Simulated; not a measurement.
# CH₃Cl₂GaSe: one molecule under many settings

How do the results and run time of CH₃Cl₂GaSe respond when the settings are drawn wide?

Method: the settings change from run to run; program: unnamed code, Gaussian basis.

## Step 1: The geometry

The geometry comes from an earlier relaxation with PBE0-D4 in a triple-zeta def2 set; it is a stationary point, not always the lowest conformer.

8 atoms, charge 0, spin multiplicity 1.

Atoms are counted from 1 here; the program's logs count them from 0.

Bond lengths: C1–Se2 1.962 Å, C1–H6 1.086 Å, C1–H7 1.089 Å, C1–H8 1.086 Å, Se2–Ga3 2.291 Å, Ga3–Cl4 2.136 Å, Ga3–Cl5 2.127 Å. Angles: Se2–C1–H6 110.4°, Se2–C1–H7 105.4°, Se2–C1–H8 110.4°, H6–C1–H7 109.9°, H6–C1–H8 110.6°, H7–C1–H8 109.9°, C1–Se2–Ga3 98.1°, Se2–Ga3–Cl4 120.8°, Se2–Ga3–Cl5 121.9°, Cl4–Ga3–Cl5 117.3°.

## Step 2: PBE-QIDH/ANO-RCC-VTZP

This run has charge +1, multiplicity 2, atoms shaken by 0.03 Å.

Input file in.yaml:

```yaml
crystal:
  periodic: [false, false, false]
  atoms:
    - {symbol: C, position_ang: [-0.516464, -0.916869, 1.092368]}
    - {symbol: Se, position_ang: [0.705675, 0.663016, 1.144931]}
    - {symbol: Ga, position_ang: [0.726714, 1.114730, -1.139370]}
    - {symbol: Cl, position_ang: [-0.451999, -0.067404, -2.454134]}
    - {symbol: Cl, position_ang: [1.889521, 2.643876, -1.911881]}
    - {symbol: H, position_ang: [-0.167669, -1.698821, 0.519096]}
    - {symbol: H, position_ang: [-0.692761, -1.210288, 2.171362]}
    - {symbol: H, position_ang: [-1.501280, -0.560379, 0.712078]}
basis:
  gaussian: {orbitals: ANO-RCC-VTZP}
total_charge: 1
magnetization: {spin_polarized: true, initial_magnetization: 1}
hamiltonian: {xc: {name: PBE-QIDH}}
```

Launch:

```bash
$ dft run in.yaml --threads 4 --pin off --events-out ev --progress --plain --max-ram 11315MiB
```

Output:

```text
Functional definition: PBE-QIDH
  name "PBE-QIDH"
  cite "Brémond, Sancho-García, Pérez-Jiménez & Adamo, J. Chem. Phys. 141, 031101 (2014) doi:10.1063/1.4890314"
  cite "Perdew, Burke & Ernzerhof, Phys. Rev. Lett. 77, 3865 (1996) doi:10.1103/PhysRevLett.77.3865"
  parameter a = 3^(-1/3)
  parameter c = 1/3
  exchange = (1 - a)*pbe_x + a*exact_x
  correlation = (1 - c)*pbe_c + c*(mp2_os + mp2_ss)
1434 factors; integrals over basis functions are off by at most 1.0e-3 eV
mean field evaluation 1: about -145157.2734 eV, gradient 3.1e1 eV
mean field evaluation 2: about -145157.3684 eV, gradient 3.1e1 eV
mean field evaluation 4: about -145162.4564 eV, gradient 4.1e0 eV
mean field evaluation 8: about -145162.5235 eV, gradient 5.6e-1 eV
mean field evaluation 16: about -145162.5263 eV, gradient 3.6e-3 eV
mean field evaluation 32: about -145161.5645 eV, gradient 5.2e0 eV
mean field -145162.52628475 eV, -5334.6244462703 hartree, gradient 3.2e-6 eV, S^2 0.758436; 2 other end points of the search recorded, 0 dependent functions left out
29 core orbitals not correlated: weight in the atoms' cores, before any rotation towards them, 1.000 or more for the frozen orbitals, at most 0.000 for the correlated occupied ones
reference -145162.52630275 eV, -5334.6244469319 hartree; 25, 24 occupied and 172, 173 virtual orbitals, 1434 factors
second order -36.37275859 eV of doubles, -0.00000000 eV of singles
Total energy: -145174.65055562 eV, -5335.0700050065 hartree
Relativity: scalar
```

Wall time 36 s (4 threads of Arm Neoverse V1, shared host); peak memory 1.1 GiB.

⟨S²⟩ 0.758.

## Step 3: wB97X/def2-TZVPP

Set apart from the defaults: a grid of angular degree 23.

Input file in.yaml:

```yaml
crystal:
  periodic: [false, false, false]
  atoms:
    - {symbol: C, position_ang: [-0.550592, -0.885069, 1.082795]}
    - {symbol: Se, position_ang: [0.703153, 0.623047, 1.129961]}
    - {symbol: Ga, position_ang: [0.720933, 1.097456, -1.111044]}
    - {symbol: Cl, position_ang: [-0.450979, -0.047872, -2.480706]}
    - {symbol: Cl, position_ang: [1.892295, 2.680097, -1.915384]}
    - {symbol: H, position_ang: [-0.153726, -1.688921, 0.469053]}
    - {symbol: H, position_ang: [-0.642804, -1.217484, 2.115363]}
    - {symbol: H, position_ang: [-1.518291, -0.561253, 0.709962]}
basis:
  gaussian: {orbitals: def2-TZVPP, final_grid: {core_spheres: 8, valence_spheres: 7, degree: 23}}
hamiltonian: {xc: {name: wB97X}}
output: {forces: true}
```

Same command.

Output, shortened:

```text
Functional definition: wB97X
  name "wB97X"
  cite "Chai & Head-Gordon, J. Chem. Phys. 128, 084106 (2008) doi:10.1063/1.2834918"
  cite "Becke, J. Chem. Phys. 107, 8554 (1997) doi:10.1063/1.475007"
[...]
  # The coefficients of nought are those of the uniform gas.
[...]
      + exact_x_lr(omega)
[...]
      + integral(e_c_pw_opposite_spin*poly(b97_u_opposite, 1, cos1, cos2, cos3, cos4))
1789 factors; their error is unknown
321 factors; integrals over basis functions are off by at most 2.7e-5 eV
[...]
mean field -143866.20889327 eV, -5286.9856608090 hartree, gradient 4.4e-5 eV, S^2 0.000000; 0 other end points of the search recorded, 0 dependent functions left out
[...]
reference -143866.20885489 eV, -5286.9856593984 hartree; 54, 54 occupied and 199, 199 virtual orbitals, 1789 factors
Total energy: -143866.20885489 eV, -5286.9856593984 hartree
Atom 0 at    -0.550592    -0.885069     1.082795 Å, force     0.071516     0.083754     0.012311 eV/Å
Atom 1 at     0.703153     0.623047     1.129961 Å, force    -0.050764    -0.035484    -0.130858 eV/Å
Atom 2 at     0.720933     1.097456    -1.111044 Å, force     0.006580     0.005004     0.012433 eV/Å
Atom 3 at    -0.450979    -0.047872    -2.480706 Å, force     0.062755     0.062589     0.069666 eV/Å
Atom 4 at     1.892295     2.680097    -1.915384 Å, force    -0.060868    -0.081390     0.035146 eV/Å
Atom 5 at    -0.153726    -1.688921     0.469053 Å, force    -0.037607     0.013211     0.043211 eV/Å
Atom 6 at    -0.642804    -1.217484     2.115363 Å, force    -0.017687    -0.004681    -0.074374 eV/Å
Atom 7 at    -1.518291    -0.561253     0.709962 Å, force     0.026075    -0.043003     0.032466 eV/Å
Dipole moment:    -0.204013    -0.322474     0.375622 e Å
```

It took 11 s on 4 threads of Arm Neoverse V1, shared host; peak memory 1.2 GiB.

Largest force 0.145 eV/Å, dipole 2.57 D.

## Step 4: LC-wPBE/def2-TZVP

Set apart from the defaults: atoms shaken by 0.15 Å.

Input file in.yaml:

```yaml
crystal:
  periodic: [false, false, false]
  atoms:
    - {symbol: C, position_ang: [-0.623198, -1.028959, 0.920871]}
    - {symbol: Se, position_ang: [0.691032, 0.637359, 1.041617]}
    - {symbol: Ga, position_ang: [0.636718, 0.836800, -1.300318]}
    - {symbol: Cl, position_ang: [-0.403054, -0.117759, -2.403183]}
    - {symbol: Cl, position_ang: [1.897067, 2.833819, -1.728836]}
    - {symbol: H, position_ang: [-0.047068, -1.733822, 0.347637]}
    - {symbol: H, position_ang: [-0.641861, -1.280114, 1.896701]}
    - {symbol: H, position_ang: [-1.668579, -0.754884, 0.466250]}
basis:
  gaussian: {orbitals: def2-TZVP}
hamiltonian: {xc: {name: LC-wPBE}}
output: {forces: true}
```

The command is unchanged.

Output, shortened:

```text
Functional definition: LC-wPBE
  name "LC-wPBE"
  cite "Vydrov & Scuseria, J. Chem. Phys. 125, 234109 (2006) doi:10.1063/1.2409292"
  cite "Heyd & Scuseria, J. Chem. Phys. 120, 7274 (2004) doi:10.1063/1.1668634"
  cite "Ernzerhof & Perdew, J. Chem. Phys. 109, 3313 (1998) doi:10.1063/1.476928"
  cite "Perdew, Burke & Ernzerhof, Phys. Rev. Lett. 77, 3865 (1996) doi:10.1103/PhysRevLett.77.3865"
  parent pbe
[...]
1579 factors; their error is unknown
404 factors; integrals over basis functions are off by at most 5.0e-5 eV
[...]
mean field -143838.44309137 eV, -5285.9652864093 hartree, gradient 9.8e-6 eV, S^2 0.000000; 0 other end points of the search recorded, 0 dependent functions left out
[...]
reference -143838.44309137 eV, -5285.9652864096 hartree; 54, 54 occupied and 165, 165 virtual orbitals, 1579 factors
Total energy: -143838.44309137 eV, -5285.9652864096 hartree
Atom 0 at    -0.623198    -1.028959     0.920871 Å, force    -0.168124     3.289543    -3.413686 eV/Å
Atom 1 at     0.691032     0.637359     1.041617 Å, force    -1.452910    -1.480188    -1.470750 eV/Å
Atom 2 at     0.636718     0.836800    -1.300318 Å, force     7.650364     8.252842     8.032668 eV/Å
Atom 3 at    -0.403054    -0.117759    -2.403183 Å, force    -6.251114    -5.840578    -7.219964 eV/Å
Atom 4 at     1.897067     2.833819    -1.728836 Å, force    -1.305202    -2.172107     0.116479 eV/Å
Atom 5 at    -0.047068    -1.733822     0.347637 Å, force    -0.234039    -0.403800    -0.254973 eV/Å
Atom 6 at    -0.641861    -1.280114     1.896701 Å, force    -0.523550    -1.112938     3.224089 eV/Å
Atom 7 at    -1.668579    -0.754884     0.466250 Å, force     2.284575    -0.532774     0.986137 eV/Å
Dipole moment:    -0.513845    -0.823291     0.003368 e Å
```

Run time: 5 s. Hardware: 4 threads of Arm Neoverse V1, shared host.

Largest force 13.826 eV/Å, dipole 4.66 D.

## Step 5: PBE0-DH/cc-pVDZ

Input file in.yaml:

```yaml
crystal:
  periodic: [false, false, false]
  atoms:
    - {symbol: C, position_ang: [-0.550592, -0.885069, 1.082795]}
    - {symbol: Se, position_ang: [0.703153, 0.623047, 1.129961]}
    - {symbol: Ga, position_ang: [0.720933, 1.097456, -1.111044]}
    - {symbol: Cl, position_ang: [-0.450979, -0.047872, -2.480706]}
    - {symbol: Cl, position_ang: [1.892295, 2.680097, -1.915384]}
    - {symbol: H, position_ang: [-0.153726, -1.688921, 0.469053]}
    - {symbol: H, position_ang: [-0.642804, -1.217484, 2.115363]}
    - {symbol: H, position_ang: [-1.518291, -0.561253, 0.709962]}
basis:
  gaussian: {orbitals: cc-pVDZ}
hamiltonian: {xc: {name: PBE0-DH}}
output: {forces: true}
```

The command is unchanged.

Output, shortened:

```text
Functional definition: PBE0-DH
  name "PBE0-DH"
  cite "Brémond & Adamo, J. Chem. Phys. 135, 024106 (2011) doi:10.1063/1.3604569"
  cite "Perdew, Burke & Ernzerhof, Phys. Rev. Lett. 77, 3865 (1996) doi:10.1103/PhysRevLett.77.3865"
[...]
1300 factors; integrals over basis functions are off by at most 8.4e-4 eV
[...]
mean field -143827.21080321 eV, -5285.5525074328 hartree, gradient 4.4e-6 eV, S^2 0.000000; 0 other end points of the search recorded, 0 dependent functions left out
29 core orbitals not correlated: weight in the atoms' cores, before any rotation towards them, 1.000 or more for the frozen orbitals, at most 0.000 for the correlated occupied ones
reference -143827.21082221 eV, -5285.5525081312 hartree; 25, 25 occupied and 65, 65 virtual orbitals, 1300 factors
second order -21.10076046 eV of doubles, -0.00000000 eV of singles
[...]
Total energy: -143829.84841727 eV, -5285.6494379618 hartree
Atom 0 at    -0.550592    -0.885069     1.082795 Å, force     0.177136     0.214424    -0.007011 eV/Å
Atom 1 at     0.703153     0.623047     1.129961 Å, force    -0.031914    -0.028021    -0.055608 eV/Å
Atom 2 at     0.720933     1.097456    -1.111044 Å, force    -0.012090    -0.048311     0.165524 eV/Å
Atom 3 at    -0.450979    -0.047872    -2.480706 Å, force    -0.052189    -0.051133    -0.059813 eV/Å
Atom 4 at     1.892295     2.680097    -1.915384 Å, force     0.059242     0.079657    -0.038209 eV/Å
Atom 5 at    -0.153726    -1.688921     0.469053 Å, force     0.079121    -0.170537    -0.121601 eV/Å
Atom 6 at    -0.642804    -1.217484     2.115363 Å, force    -0.015224    -0.057882     0.188397 eV/Å
Atom 7 at    -1.518291    -0.561253     0.709962 Å, force    -0.204082     0.061803    -0.071679 eV/Å
Dipole moment:    -0.205600    -0.327460     0.390582 e Å
```

It took 9.5 s on 4 threads of Arm Neoverse V1, shared host.

Largest force 0.278 eV/Å, dipole 2.64 D.

(Part 1 of 2 ends here.)
